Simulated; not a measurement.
# C10H7F3O2: a spread of methods and bases, part 2 of 2

Gaussian basis; the settings change from run to run. The steps go on from the part before.

## 8. BHLYP/aug-cc-pVDZ

This run has charge +1, multiplicity 2, atoms shaken by 0.15 Å, D3(BJ) dispersion.

The input, in.yaml:

```yaml
crystal:
  periodic: [false, false, false]
  atoms:
    - {symbol: O, position_ang: [-2.687884, -2.225939, 1.622725]}
    - {symbol: C, position_ang: [-1.659978, -1.846681, 1.512924]}
    - {symbol: C, position_ang: [-1.026042, -0.924855, 0.609957]}
    - {symbol: C, position_ang: [0.090417, -0.613166, 0.568917]}
    - {symbol: O, position_ang: [1.097020, -0.956404, 1.513955]}
    - {symbol: C, position_ang: [0.329892, 0.479860, -0.793588]}
    - {symbol: C, position_ang: [-0.588460, 1.510099, -1.146675]}
    - {symbol: C, position_ang: [-0.434852, 2.248977, -2.080850]}
    - {symbol: C, position_ang: [0.778665, 2.459507, -2.528441]}
    - {symbol: C, position_ang: [1.959524, 1.822404, -2.204811]}
    - {symbol: C, position_ang: [1.496457, 0.791225, -0.894981]}
    - {symbol: C, position_ang: [-0.889651, -2.454536, 2.740640]}
    - {symbol: F, position_ang: [-1.260873, -3.228340, 3.490393]}
    - {symbol: F, position_ang: [-0.518745, -1.438581, 3.578484]}
    - {symbol: F, position_ang: [0.363329, -2.868361, 2.592779]}
    - {symbol: H, position_ang: [-1.935773, -0.975103, -0.056338]}
    - {symbol: H, position_ang: [1.688360, 0.280425, 1.064094]}
    - {symbol: H, position_ang: [-1.512605, 1.652583, -0.624892]}
    - {symbol: H, position_ang: [-1.257792, 3.098052, -2.369336]}
    - {symbol: H, position_ang: [1.215542, 2.882680, -3.799134]}
    - {symbol: H, position_ang: [2.849939, 1.469311, -2.562307]}
    - {symbol: H, position_ang: [2.274546, -0.114193, -0.795782]}
basis:
  gaussian: {orbitals: aug-cc-pVDZ}
total_charge: 1
magnetization: {spin_polarized: true, initial_magnetization: 1}
hamiltonian: {xc: {name: BHLYP}, dispersion: d3bj}
output: {forces: true}
```

Started as:

```console
$ dft run in.yaml --threads 11 --pin off --events-out ev --progress --plain --max-ram 120832MiB --backend cuda --devices 0, --max-vram 75GiB
```

Log, cut to the lines that bear on the results:

```text
Functional definition: BHLYP
  name "BHLYP"
  cite "Becke, J. Chem. Phys. 98, 1372 (1993) doi:10.1063/1.464304"
  cite "Becke, Phys. Rev. A 38, 3098 (1988) doi:10.1103/PhysRevA.38.3098"
  cite "Lee, Yang & Parr, Phys. Rev. B 37, 785 (1988) doi:10.1103/PhysRevB.37.785"
[...]
4046 factors; integrals over basis functions are off by at most 5.3e-4 eV
[...]
mean field -22693.60893204 eV, -833.9747459719 hartree, gradient 8.9e-6 eV, S^2 0.773240; 6 other end points of the search recorded, 0 dependent functions left out
[...]
reference -22693.60925377 eV, -833.9747577953 hartree; 55, 54 occupied and 353, 354 virtual orbitals, 4046 factors
Total energy: -22694.52613388 eV, -834.0084525176 hartree
Atom 0 at    -2.687884    -2.225939     1.622725 Å, force   -12.465108    -2.620081    -1.684972 eV/Å
[...]
Atom 12 at    -1.260873    -3.228340     3.490393 Å, force    -9.292805   -10.420559     7.215225 eV/Å
Atom 13 at    -0.518745    -1.438581     3.578484 Å, force    -1.602811     4.138163     0.517446 eV/Å
Atom 14 at     0.363329    -2.868361     2.592779 Å, force     3.227285    -2.067313    -4.064379 eV/Å
Atom 15 at    -1.935773    -0.975103    -0.056338 Å, force     1.779304     1.786127    -0.766554 eV/Å
Atom 16 at     1.688360     0.280425     1.064094 Å, force    -1.359642    -4.910863     2.601167 eV/Å
Atom 17 at    -1.512605     1.652583    -0.624892 Å, force    -0.428288    -0.612322     0.804417 eV/Å
Atom 18 at    -1.257792     3.098052    -2.369336 Å, force     1.988953    -2.578108     0.453135 eV/Å
Atom 19 at     1.215542     2.882680    -3.799134 Å, force    -2.627589     0.115671     3.969911 eV/Å
Atom 20 at     2.849939     1.469311    -2.562307 Å, force     2.290938     0.224311    -1.759633 eV/Å
Atom 21 at     2.274546    -0.114193    -0.795782 Å, force    -1.167169     2.546362     0.643040 eV/Å
Dipole moment:     0.848436     2.501759    -3.037565 e Å
```

Wall time 8 s (1 × H100 with 11 threads of AMD EPYC 7R13, shared host); peak host memory 1.3 GiB.

Largest force 19.334 eV/Å, ⟨S²⟩ 0.773.

## 9. r2SCAN/ANO-RCC-VTZP

This run has charge -1, multiplicity 2.

The input, in.yaml:

```yaml
crystal:
  periodic: [false, false, false]
  atoms:
    - {symbol: O, position_ang: [-2.757607, -2.439874, 1.570714]}
    - {symbol: C, position_ang: [-1.647706, -1.967894, 1.651104]}
    - {symbol: C, position_ang: [-1.142281, -1.048790, 0.650156]}
    - {symbol: C, position_ang: [0.055033, -0.436156, 0.516761]}
    - {symbol: O, position_ang: [1.080631, -0.690080, 1.335435]}
    - {symbol: C, position_ang: [0.313513, 0.519562, -0.573397]}
    - {symbol: C, position_ang: [-0.676417, 1.399404, -1.007833]}
    - {symbol: C, position_ang: [-0.413525, 2.298522, -2.025753]}
    - {symbol: C, position_ang: [0.838522, 2.330881, -2.624123]}
    - {symbol: C, position_ang: [1.829323, 1.459322, -2.198929]}
    - {symbol: C, position_ang: [1.571341, 0.561382, -1.176657]}
    - {symbol: C, position_ang: [-0.795671, -2.373897, 2.883342]}
    - {symbol: F, position_ang: [-1.496767, -3.151987, 3.693316]}
    - {symbol: F, position_ang: [-0.412856, -1.300006, 3.583650]}
    - {symbol: F, position_ang: [0.296799, -3.050185, 2.514793]}
    - {symbol: H, position_ang: [-1.874135, -0.851327, -0.121841]}
    - {symbol: H, position_ang: [1.768379, -0.029289, 1.201490]}
    - {symbol: H, position_ang: [-1.645558, 1.391356, -0.523953]}
    - {symbol: H, position_ang: [-1.187356, 2.985046, -2.348232]}
    - {symbol: H, position_ang: [1.041410, 3.036113, -3.421430]}
    - {symbol: H, position_ang: [2.804529, 1.471030, -2.671046]}
    - {symbol: H, position_ang: [2.340999, -0.143432, -0.878965]}
basis:
  gaussian: {orbitals: ANO-RCC-VTZP}
total_charge: -1
magnetization: {spin_polarized: true, initial_magnetization: 1}
hamiltonian: {xc: {name: r2SCAN}}
output: {forces: true}
```

Same command.

Log, cut to the lines that bear on the results:

```text
Functional definition: r2SCAN
  name "r2SCAN"
  cite "Furness, Kaplan, Ning, Perdew & Sun, J. Phys. Chem. Lett. 11, 8208 (2020) doi:10.1021/acs.jpclett.0c02405"
  cite "Furness, Kaplan, Ning, Perdew & Sun, J. Phys. Chem. Lett. 11, 9248 (2020) doi:10.1021/acs.jpclett.0c03077"
  parent r2scan
[...]
3546 factors; their error is unknown
[...]
mean field -22742.11852178 eV, -835.7574405137 hartree, gradient 5.8e-5 eV, S^2 0.761787; 6 other end points of the search recorded, 0 dependent functions left out
[...]
reference -22742.11857137 eV, -835.7574423363 hartree; 56, 55 occupied and 492, 493 virtual orbitals, 3546 factors
Total energy: -22742.11857137 eV, -835.7574423363 hartree
Relativity: scalar
Atom 0 at    -2.757607    -2.439874     1.570714 Å, force    -3.003944    -1.545953     0.038403 eV/Å
[...]
Atom 12 at    -1.496767    -3.151987     3.693316 Å, force    -0.261678    -0.560573     0.745166 eV/Å
Atom 13 at    -0.412856    -1.300006     3.583650 Å, force     0.458137     0.424900     0.756633 eV/Å
Atom 14 at     0.296799    -3.050185     2.514793 Å, force     0.865311    -0.522247     0.214595 eV/Å
Atom 15 at    -1.874135    -0.851327    -0.121841 Å, force    -0.000522    -0.051239    -0.021683 eV/Å
Atom 16 at     1.768379    -0.029289     1.201490 Å, force    -0.163131     0.019672    -0.085122 eV/Å
Atom 17 at    -1.645558     1.391356    -0.523953 Å, force     0.004811    -0.020150     0.011214 eV/Å
Atom 18 at    -1.187356     2.985046    -2.348232 Å, force    -0.048448     0.060141    -0.005495 eV/Å
Atom 19 at     1.041410     3.036113    -3.421430 Å, force     0.015993     0.036464    -0.037967 eV/Å
Atom 20 at     2.804529     1.471030    -2.671046 Å, force     0.067216    -0.011384    -0.052767 eV/Å
Atom 21 at     2.340999    -0.143432    -0.878965 Å, force     0.005308    -0.031921     0.009807 eV/Å
Dipole moment:     0.853277     0.574545    -0.129034 e Å
```

Wall time 11 s (1 × H100 with 11 threads of AMD EPYC 7R13, shared host); peak host memory 1.8 GiB.

Largest force 3.379 eV/Å, ⟨S²⟩ 0.762.

## 10. r2SCAN50/def2-TZVPP

Set apart from the defaults: charge +1, multiplicity 2, restricted open-shell orbitals, atoms shaken by 0.08 Å.

The input, in.yaml:

```yaml
crystal:
  periodic: [false, false, false]
  atoms:
    - {symbol: O, position_ang: [-2.749655, -2.343077, 1.612881]}
    - {symbol: C, position_ang: [-1.609443, -2.080893, 1.698205]}
    - {symbol: C, position_ang: [-1.142267, -1.052631, 0.671303]}
    - {symbol: C, position_ang: [-0.107031, -0.506530, 0.404340]}
    - {symbol: O, position_ang: [1.066712, -0.624251, 1.326673]}
    - {symbol: C, position_ang: [0.325060, 0.655659, -0.534898]}
    - {symbol: C, position_ang: [-0.508441, 1.380299, -1.082512]}
    - {symbol: C, position_ang: [-0.405424, 2.193402, -2.028720]}
    - {symbol: C, position_ang: [0.914690, 2.348360, -2.470565]}
    - {symbol: C, position_ang: [1.897858, 1.401464, -2.115717]}
    - {symbol: C, position_ang: [1.598954, 0.550974, -1.243247]}
    - {symbol: C, position_ang: [-0.830071, -2.326891, 3.052952]}
    - {symbol: F, position_ang: [-1.489656, -3.265629, 3.876335]}
    - {symbol: F, position_ang: [-0.424783, -1.185947, 3.627452]}
    - {symbol: F, position_ang: [0.206371, -3.022860, 2.474390]}
    - {symbol: H, position_ang: [-1.798925, -1.008356, -0.209574]}
    - {symbol: H, position_ang: [1.691146, 0.005195, 1.267933]}
    - {symbol: H, position_ang: [-1.693969, 1.257032, -0.551901]}
    - {symbol: H, position_ang: [-1.207161, 2.980715, -2.311802]}
    - {symbol: H, position_ang: [0.991309, 3.025616, -3.333938]}
    - {symbol: H, position_ang: [2.914565, 1.416271, -2.805640]}
    - {symbol: H, position_ang: [2.447910, -0.208601, -0.816222]}
basis:
  gaussian: {orbitals: def2-TZVPP}
total_charge: 1
magnetization: {spin_polarized: false, initial_magnetization: 1}
hamiltonian: {xc: {name: r2SCAN50}}
output: {forces: true}
```

Same command.

Log, cut to the lines that bear on the results:

```text
Functional definition: r2SCAN50
  name "r2SCAN50"
  cite "Bursch, Neugebauer, Ehlert & Grimme, J. Chem. Phys. 156, 134105 (2022) doi:10.1063/5.0086040"
  cite "Furness, Kaplan, Ning, Perdew & Sun, J. Phys. Chem. Lett. 11, 8208 (2020) doi:10.1021/acs.jpclett.0c02405"
  cite "Furness, Kaplan, Ning, Perdew & Sun, J. Phys. Chem. Lett. 11, 9248 (2020) doi:10.1021/acs.jpclett.0c03077"
  parent r2scan
[...]
3502 factors; their error is unknown
[...]
mean field -22704.28790447 eV, -834.3671909703 hartree, gradient 3.2e-5 eV, S^2 0.750000; 4 other end points of the search recorded, 0 dependent functions left out
[...]
reference -22704.28791409 eV, -834.3671913238 hartree; 55, 54 occupied and 508, 509 virtual orbitals, 3502 factors
Total energy: -22704.28791409 eV, -834.3671913238 hartree
Atom 0 at    -2.749655    -2.343077     1.612881 Å, force    -0.422843    -1.302948    -0.263079 eV/Å
[...]
Atom 12 at    -1.489656    -3.265629     3.876335 Å, force     2.060958     3.916739    -2.116266 eV/Å
Atom 13 at    -0.424783    -1.185947     3.627452 Å, force    -0.985604    -2.860202    -0.417933 eV/Å
Atom 14 at     0.206371    -3.022860     2.474390 Å, force    -0.393643     1.028858     2.124697 eV/Å
Atom 15 at    -1.798925    -1.008356    -0.209574 Å, force    -0.538719     0.080659     1.123500 eV/Å
Atom 16 at     1.691146     0.005195     1.267933 Å, force     2.536354     3.232729    -0.563751 eV/Å
Atom 17 at    -1.693969     1.257032    -0.551901 Å, force     3.726764     0.588307    -1.815481 eV/Å
Atom 18 at    -1.207161     2.980715    -2.311802 Å, force     1.562307    -2.096407     0.235953 eV/Å
Atom 19 at     0.991309     3.025616    -3.333938 Å, force     0.837082    -0.199459     0.906862 eV/Å
Atom 20 at     2.914565     1.416271    -2.805640 Å, force    -2.932273    -0.166497     2.477955 eV/Å
Atom 21 at     2.447910    -0.208601    -0.816222 Å, force    -2.718322     1.787305    -1.482290 eV/Å
Dipole moment:     0.888840     2.254006    -2.417722 e Å
```

Run time: 5.5 s. Hardware: 1 × H100 with 11 threads of AMD EPYC 7R13, shared host; peak host memory 1.6 GiB.

Largest force 17.281 eV/Å.

## 11. All runs side by side

```tsv
level	charge	multiplicity	geometry	functions	energy (eV)	time
wB97/aug-cc-pVTZ	0	1	relaxed	851	-22732.694	4.6 s
r2SCANh/aug-cc-pVDZ	0	1	shaken	408	-22710.963	2.6 s
PBE-QIDH/cc-pVTZ-DK	0	1	relaxed	548	-22722.613	13 s
RPA/aug-cc-pVTZ	0	1	scaled	851	-22696.314	7.5 s
SPW92/def2-TZVP	0	1	shaken	507	-22541.870	2.2 s
r2SCAN0/6-31G	0	1	scaled	149	-22677.614	8.5 s
BHLYP/aug-cc-pVDZ	1	2	shaken	408	-22694.526	8 s
r2SCAN/ANO-RCC-VTZP	-1	2	relaxed	548	-22742.119	11 s
r2SCAN50/def2-TZVPP	1	2	shaken	563	-22704.288	5.5 s
```

## 12. What came out

The summary covers parts 1 to 2.

| quantity | value |
| --- | --- |
| runs | 9 |
| quickest | SPW92/def2-TZVP, 2.2 s |
| slowest | PBE-QIDH/cc-pVTZ-DK, 13 s |
| spread of total energies, same state and geometry | 10.1 eV |

In words: Run time spans a factor of 6, from SPW92/def2-TZVP to PBE-QIDH/cc-pVTZ-DK. The jobs differ in tasks and options as well as level. The totals spread over 10 eV; they can't be compared across methods or bases. At the PBE0-D4/def2-TZVP geometry and in the same state, runs without warnings or point charges leave forces up to 0.47 eV/Å (PBE-QIDH/cc-pVTZ-DK), against 10.4 eV/Å where the atoms were moved.
